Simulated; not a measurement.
# H₇N₃OSi: trial inputs and their diagnosis

3 inputs were typed for H₇N₃OSi. Each is run as it stands; the log then has to tell whether the result can be used.

The runs use an electronic-structure code, Gaussian basis; the settings change from run to run.

### Step 1. The molecule

An earlier PBE0-D4 in a triple-zeta def2 set relaxation fixed the geometry.

SMILES `N[Si](N)(N)O`, 12 atoms, charge 0, spin multiplicity 1.

Atoms are counted from 1 here; the program's logs count them from 0.

Bond lengths: N1–Si2 1.706 Å, N1–H6 1.006 Å, N1–H7 1.006 Å, Si2–N3 1.706 Å, Si2–N4 1.720 Å, Si2–O5 1.651 Å, N3–H8 1.005 Å, N3–H9 1.005 Å, N4–H10 1.007 Å, N4–H11 1.007 Å, O5–H12 0.958 Å. Angles: Si2–N1–H6 119.9°, Si2–N1–H7 121.1°, H6–N1–H7 112.1°, N1–Si2–N3 105.4°, N1–Si2–N4 102.9°, N1–Si2–O5 120.7°, N3–Si2–N4 123.3°, N3–Si2–O5 101.0°, N4–Si2–O5 105.1°, Si2–N3–H8 121.7°, Si2–N3–H9 120.3°, H8–N3–H9 112.4°, Si2–N4–H10 119.1°, Si2–N4–H11 119.3°, H10–N4–H11 110.6°, Si2–O5–H12 114.8°.

Coordinates:

```xyz
12

N    -0.8050    1.3997   -0.2284
Si    0.1180    0.0166    0.1528
N    -0.8956   -0.9512    1.1250
N     0.7104   -0.4833   -1.3829
O     1.4554    0.1346    1.1132
H    -1.3780    1.8306    0.4773
H    -0.4872    2.0631   -0.9145
H    -1.8140   -1.2238    0.8218
H    -0.4988   -1.6024    1.7803
H     0.0767   -0.5140   -2.1655
H     1.3716   -1.2418   -1.4329
H     2.2234    0.5168    0.6876
```

### Step 2. Try 1

Input file in.yaml:

```yaml
crystal:
  periodic: [false, false, false]
  atoms:
    - {symbol: N, position_ang: [-0.577187, 1.150532, -0.105838]}
    - {symbol: Si, position_ang: [0.156633, -0.094363, 0.061459]}
    - {symbol: N, position_ang: [-0.895658, -0.952530, 0.883832]}
    - {symbol: N, position_ang: [0.468635, -0.531734, -1.345410]}
    - {symbol: O, position_ang: [1.320481, 0.072931, 0.888758]}
    - {symbol: H, position_ang: [-1.279087, 2.266743, 0.444754]}
    - {symbol: H, position_ang: [-0.646440, 1.966310, -0.990397]}
    - {symbol: H, position_ang: [-1.869868, -1.567610, 0.807849]}
    - {symbol: H, position_ang: [-0.311669, -1.720333, 1.660315]}
    - {symbol: H, position_ang: [-0.201176, -0.331907, -1.943060]}
    - {symbol: H, position_ang: [1.549401, -1.210033, -1.166848]}
    - {symbol: H, position_ang: [2.161223, 0.736598, 0.520139]}
basis:
  gaussian: {orbitals: LANL2DZ}
magnetization: {spin_polarized: true, initial_magnetization: 0}
hamiltonian: {xc: {name: BLYP}, dispersion: d4}
output: {forces: true}
```

Started as:

```bash
$ dft run in.yaml --threads 4 --pin off --events-out ev --progress --plain --max-ram 10444MiB
```

What it wrote:

```text
Error: <dir> can't be read: No such file or directory (os error 2)
```

Run time: 0.05 s. Hardware: 4 threads of Arm Neoverse V1, shared host.

**Diagnosis.** Nothing was computed: the input was turned down at the start. The line that matters: «<dir> can't be read: No such file or directory (os error 2)» The basis set isn't in the library under that name. Fix: name a listed orbital basis. Its coordinates are also moved off the relaxed structure.

### Step 3. Try 2

Input file in.yaml:

```yaml
crystal:
  periodic: [false, false, false]
  atoms:
    - {symbol: N, position_ang: [-0.792625, 1.549745, -0.216245]}
    - {symbol: Si, position_ang: [-0.024765, 0.108106, 0.003759]}
    - {symbol: N, position_ang: [-0.831815, -1.061137, 1.084354]}
    - {symbol: N, position_ang: [0.618615, -0.291795, -1.267190]}
    - {symbol: O, position_ang: [1.329526, 0.188812, 1.063617]}
    - {symbol: H, position_ang: [-1.480036, 1.858702, 0.413201]}
    - {symbol: H, position_ang: [-0.609449, 2.078209, -0.745028]}
    - {symbol: H, position_ang: [-1.673282, -1.317098, 0.794703]}
    - {symbol: H, position_ang: [-0.532594, -1.608135, 1.818603]}
    - {symbol: H, position_ang: [0.057979, -0.528108, -2.146974]}
    - {symbol: H, position_ang: [1.391982, -1.116380, -1.335326]}
    - {symbol: H, position_ang: [2.323068, 0.538104, 0.713263]}
basis:
  gaussian: {orbitals: ANO-RCC-VTZP}
magnetization: {spin_polarized: true, initial_magnetization: 2}
hamiltonian: {xc: {name: B3LYP5}}
relax: {f_tol: 0.001, max_steps: 2}
```

Launched as before.

What it wrote:

```text
Functional definition: B3LYP5
  name "B3LYP5"
  cite "Stephens, Devlin, Chabalowski & Frisch, J. Phys. Chem. 98, 11623 (1994) doi:10.1021/j100096a001"
  cite "Becke, Phys. Rev. A 38, 3098 (1988) doi:10.1103/PhysRevA.38.3098"
  cite "Lee, Yang & Parr, Phys. Rev. B 37, 785 (1988) doi:10.1103/PhysRevB.37.785"
  cite "Vosko, Wilk & Nusair, Can. J. Phys. 58, 1200 (1980) doi:10.1139/p80-159"
  parameter a0 = 0.2
  parameter ax = 0.72
  parameter ac = 0.81
  exchange = (1 - a0 - ax)*slater_x + ax*b88_x + a0*exact_x
  correlation = (1 - ac)*vwn5_c + ac*lyp_c
1688 factors; their error is unknown
mean field evaluation 1: about -14499.2898 eV, gradient 8.0e1 eV
mean field evaluation 2: about -14449.8823 eV, gradient 1.2e2 eV
mean field evaluation 4: about -14517.4570 eV, gradient 3.2e1 eV
mean field evaluation 8: about -14522.6147 eV, gradient 1.3e0 eV
mean field evaluation 16: about -14522.6855 eV, gradient 2.3e-1 eV
mean field evaluation 32: about -14522.6857 eV, gradient 2.4e-4 eV
mean field evaluation 64: about -14522.6638 eV, gradient 1.6e0 eV
mean field -14522.68567528 eV, -533.6988547368 hartree, gradient 1.3e-5 eV, S^2 2.007120; 9 other end points of the search recorded, 0 dependent functions left out
the calculation of the forces begins
reference -14522.68593217 eV, -533.6988641772 hartree; 26, 24 occupied and 226, 228 virtual orbitals, 1688 factors
relax step   1: F+E_penalty+E_count = -14522.68567528 eV  Δ(F+E_penalty+E_count) = +0.000e0 eV  max|allowed force component| = 1.723e1 eV/Å  Δτ_max = 0.0000 Å  (189 SCF iters, accepted)
these checks for a lower state are left out or cut short: starts, cluster_reference, orbital_swaps, neighbouring_geometries, increment
1688 factors; their error is unknown
mean field -14527.05777511 eV, -533.8595264418 hartree, gradient 2.8e-5 eV, S^2 2.006946; 0 other end points of the search recorded, 0 dependent functions left out
the calculation of the forces begins
reference -14527.05803500 eV, -533.8595359925 hartree; 26, 24 occupied and 226, 228 virtual orbitals, 1688 factors
relax step   2: F+E_penalty+E_count = -14527.05777511 eV  Δ(F+E_penalty+E_count) = -4.372e0 eV  max|allowed force component| = 5.721e0 eV/Å  Δτ_max = 0.1871 Å  (59 SCF iters, accepted)
Error: geometry relaxation did not converge after 2 steps: max|allowed force component| = 5.72e0 eV/Å (threshold 1.0e-3). Raise `relax.max_steps` over both its present limit and 2, loosen `relax.f_tol`, or start from a geometry closer to equilibrium. Where this run's directory can be resumed (`checkpoint.write`), a resume goes on for up to `relax.max_steps` more
```

Wall time 51 s (4 threads of Arm Neoverse V1, shared host); peak memory 1.4 GiB.

Diagnosis: It stopped unconverged. The relaxation is allowed too few steps for its threshold. The start was also shaken off the relaxed geometry, so there is far to go. It also asks for charge 0 and multiplicity 3, another species or state than the molecule above. To mend it, raise relax.max_steps, and set charge and spin to those of the species named.

### Step 4. Try 3

Input file in.yaml:

```yaml
crystal:
  periodic: [false, false, false]
  atoms:
    - {symbol: N, position_ang: [-1.770904, 3.079422, -0.502442]}
    - {symbol: Si, position_ang: [0.259530, 0.036547, 0.336083]}
    - {symbol: N, position_ang: [-1.970222, -2.092654, 2.475048]}
    - {symbol: N, position_ang: [1.562815, -1.063349, -3.042273]}
    - {symbol: O, position_ang: [3.201822, 0.296212, 2.449068]}
    - {symbol: H, position_ang: [-3.031626, 4.027335, 1.050071]}
    - {symbol: H, position_ang: [-1.071802, 4.538856, -2.011834]}
    - {symbol: H, position_ang: [-3.990723, -2.692279, 1.807966]}
    - {symbol: H, position_ang: [-1.097283, -3.525233, 3.916741]}
    - {symbol: H, position_ang: [0.168825, -1.130861, -4.764155]}
    - {symbol: H, position_ang: [3.017450, -2.731989, -3.152438]}
    - {symbol: H, position_ang: [4.891519, 1.136993, 1.512744]}
basis:
  gaussian: {orbitals: STO-3G}
hamiltonian: {xc: {name: wB97X-V}}
output: {forces: true}
```

The command is unchanged.

What it wrote (excerpt; [...] marks lines left out):

```text
Functional definition: wB97X-V
  name "wB97X-V"
  cite "Mardirossian & Head-Gordon, Phys. Chem. Chem. Phys. 16, 9904 (2014) doi:10.1039/C3CP54374A"
  cite "Becke, J. Chem. Phys. 107, 8554 (1997) doi:10.1063/1.475007"
  cite "Vydrov & Van Voorhis, J. Chem. Phys. 133, 244103 (2010) doi:10.1063/1.3521275"
[...]
      + integral(e_c_pw_opposite_spin*poly(b97_u_opposite, cos0, cos1)) + vv10(b, c)
421 factors; integrals over basis functions are off by at most 2.1e-5 eV
196 factors; integrals over basis functions are off by at most 9.0e-7 eV
[...]
mean field -14257.98336726 eV, -523.9712243387 hartree, gradient 5.8e-6 eV, S^2 0.000000; 6 other end points of the search recorded, 0 dependent functions left out
[...]
reference -14257.98336454 eV, -523.9712242385 hartree; 25, 25 occupied and 11, 11 virtual orbitals, 421 factors
Total energy: -14257.98336454 eV, -523.9712242385 hartree
[...]
Atom 2 at    -1.970222    -2.092654     2.475048 Å, force    -1.875523    -3.275660     1.283352 eV/Å
Atom 3 at     1.562815    -1.063349    -3.042273 Å, force    -0.031182    -2.851599    -2.900934 eV/Å
Atom 4 at     3.201822     0.296212     2.449068 Å, force     2.882617     1.859951    -2.911444 eV/Å
Atom 5 at    -3.031626     4.027335     1.050071 Å, force     2.679724    -1.709710    -3.241103 eV/Å
Atom 6 at    -1.071802     4.538856    -2.011834 Å, force    -1.480059    -2.797802     3.259841 eV/Å
Atom 7 at    -3.990723    -2.692279     1.807966 Å, force     4.204255     0.976871     1.434845 eV/Å
Atom 8 at    -1.097283    -3.525233     3.916741 Å, force    -1.954911     2.749089    -3.044870 eV/Å
Atom 9 at     0.168825    -1.130861    -4.764155 Å, force     2.891743    -0.104165     3.495781 eV/Å
Atom 10 at     3.017450    -2.731989    -3.152438 Å, force    -3.131630     3.276086     0.089805 eV/Å
Atom 11 at     4.891519     1.136993     1.512744 Å, force    -4.077389    -1.994203     2.152635 eV/Å
Dipole moment:     0.065733     0.034542     0.086991 e Å
```

Run time: 8 s. Hardware: 4 threads of Arm Neoverse V1, shared host.

What is wrong: It ended without an error, which proves nothing about the input. The geometry is stretched to more than twice its size. The shortest distance is 2.11 Å (O5–H12), against 0.96 Å in the relaxed molecule. Its energy is no property of the relaxed molecule. Cure: use the relaxed coordinates.

### Step 5. Summary

```
try                level          ended                                                      cause    time
  1         BLYP/LANL2DZ        refused         the basis set isn't in the library under that name  0.05 s
  2  B3LYP5/ANO-RCC-VTZP  not converged  the relaxation is allowed too few steps for its threshold    51 s
  3       wB97X-V/STO-3G      converged      the geometry is stretched to more than twice its size     8 s
```

**Reading.** 1 refused, 1 not converged, 1 converged. A refusal costs next to no computing time. The dangerous case is the input that converges on a wrong geometry, charge, spin, basis or grid: often only a look at the input shows it.
